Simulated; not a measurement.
# Ionisation of Hg⁺: one atom, several choices of functional

How much does the choice of functional matter for taking an electron from Hg⁺? Both Hg⁺ ([Xe] 4f14 5d10 6s1) and Hg²⁺ ([Xe] 4f14 5d10) are run for each choice.

The numbers are computed with a radial shooting solver on a logarithmic mesh, Libxc functionals (scalar-relativistic Kohn-Sham, spin-polarised, spherical densities, finite nucleus; open shells are filled with parallel spins first), except any that are marked as measured or tabulated.

### 1 Starting point

```
element       : mercury (Z = 80)
charge        : +1
electrons     : 79
configuration : [Xe] 4f14 5d10 6s1
ion           : Hg²⁺, [Xe] 4f14 5d10
choices       : exchange-only r2SCAN; BLYP; BP86; PBEsol; LDA (Slater exchange, VWN5 correlation); exchange-only PBE
```

The outer shells:

Hg⁺
```
[Xe] core
4f [↑↓][↑↓][↑↓][↑↓][↑↓][↑↓][↑↓]
5d [↑↓][↑↓][↑↓][↑↓][↑↓]
6s [↑ ]
```

Hg²⁺
```
[Xe] core
4f [↑↓][↑↓][↑↓][↑↓][↑↓][↑↓][↑↓]
5d [↑↓][↑↓][↑↓][↑↓][↑↓]
```

### 2 exchange-only r2SCAN: Hg⁺

The run's settings:

```text
Z 80
configuration [Xe] 4f14 5d10 6s1
relativity scalar-relativistic
functional r2scan,
spin polarised
nucleus finite rms 5.4648 fm
c 137.035999084
```

### 3 exchange-only r2SCAN: Hg²⁺

The run's settings:

```text
Z 80
configuration [Xe] 4f14 5d10
relativity scalar-relativistic
functional r2scan,
spin polarised
nucleus finite rms 5.4648 fm
c 137.035999084
```

### 4 BLYP: Hg⁺

The run's settings:

```text
Z 80
configuration [Xe] 4f14 5d10 6s1
relativity scalar-relativistic
functional b88,lyp
spin polarised
nucleus finite rms 5.4648 fm
c 137.035999084
```

### 5 BLYP: Hg²⁺

The run's settings:

```text
Z 80
configuration [Xe] 4f14 5d10
relativity scalar-relativistic
functional b88,lyp
spin polarised
nucleus finite rms 5.4648 fm
c 137.035999084
```

### 6 BP86: Hg⁺

The run's settings:

```text
Z 80
configuration [Xe] 4f14 5d10 6s1
relativity scalar-relativistic
functional b88,p86
spin polarised
nucleus finite rms 5.4648 fm
c 137.035999084
```

### 7 BP86: Hg²⁺

The run's settings:

```text
Z 80
configuration [Xe] 4f14 5d10
relativity scalar-relativistic
functional b88,p86
spin polarised
nucleus finite rms 5.4648 fm
c 137.035999084
```

### 8 PBEsol: Hg⁺

The run's settings:

```text
Z 80
configuration [Xe] 4f14 5d10 6s1
relativity scalar-relativistic
functional pbe_sol,pbe_sol
spin polarised
nucleus finite rms 5.4648 fm
c 137.035999084
```

### 9 PBEsol: Hg²⁺

Settings, as their differences from step 8:

```diff
@@ -1,3 +1,3 @@
 Z 80
-configuration [Xe] 4f14 5d10 6s1
+configuration [Xe] 4f14 5d10
 relativity scalar-relativistic
```

### 10 LDA (Slater exchange, VWN5 correlation): Hg⁺

The run's settings:

```text
Z 80
configuration [Xe] 4f14 5d10 6s1
relativity scalar-relativistic
functional lda,vwn5
spin polarised
nucleus finite rms 5.4648 fm
c 137.035999084
```

### 11 LDA (Slater exchange, VWN5 correlation): Hg²⁺

The run's settings:

```text
Z 80
configuration [Xe] 4f14 5d10
relativity scalar-relativistic
functional lda,vwn5
spin polarised
nucleus finite rms 5.4648 fm
c 137.035999084
```

### 12 exchange-only PBE: Hg⁺

The run's settings:

```text
Z 80
configuration [Xe] 4f14 5d10 6s1
relativity scalar-relativistic
functional pbe,
spin polarised
nucleus finite rms 5.4648 fm
c 137.035999084
```

### 13 exchange-only PBE: Hg²⁺

The run's settings:

```text
Z 80
configuration [Xe] 4f14 5d10
relativity scalar-relativistic
functional pbe,
spin polarised
nucleus finite rms 5.4648 fm
c 137.035999084
```

Q: Predict the outcome of this session. Wanted: for each run, functional; E(Hg⁺); Δ-SCF; −ε(HOMO); <r> HOMO; error.

**Answer**, as computed:

```
                             functional  E(Hg⁺) (hartree)  Δ-SCF (eV)  −ε(HOMO) (eV)  <r> HOMO (bohr)  error (eV)
                   exchange-only r2SCAN       -19614.9714      18.052         14.429            2.528       -0.70
                                   BLYP       -19618.6142      19.226         15.048            2.512       +0.47
                                   BP86       -19619.8244      19.331         15.266            2.492       +0.57
                                 PBEsol       -19612.2298      19.220         15.159            2.494       +0.46
LDA (Slater exchange, VWN5 correlation)       -19606.8918      19.559         15.415            2.491       +0.80
                      exchange-only PBE       -19612.7426      18.466         14.381            2.550       -0.29
```

The NIST Atomic Spectra Database lists 18.757 eV (measured). Nearest is exchange-only PBE (-0.29 eV off), farthest LDA (Slater exchange, VWN5 correlation) (+0.80 eV). The ionisation energies span 1.51 eV, the total energies of Hg⁺ 352 eV: most of the change in the total cancels in the difference.

**Sources of the measured values.**

From NIST Atomic Spectra Database: ionisation energy of Hg⁺ 18.7569 eV.

Cost: 12 timed runs behind this took 0.38 to 0.5 s of wall time each (median 0.48 s), on one thread (processor not recorded).
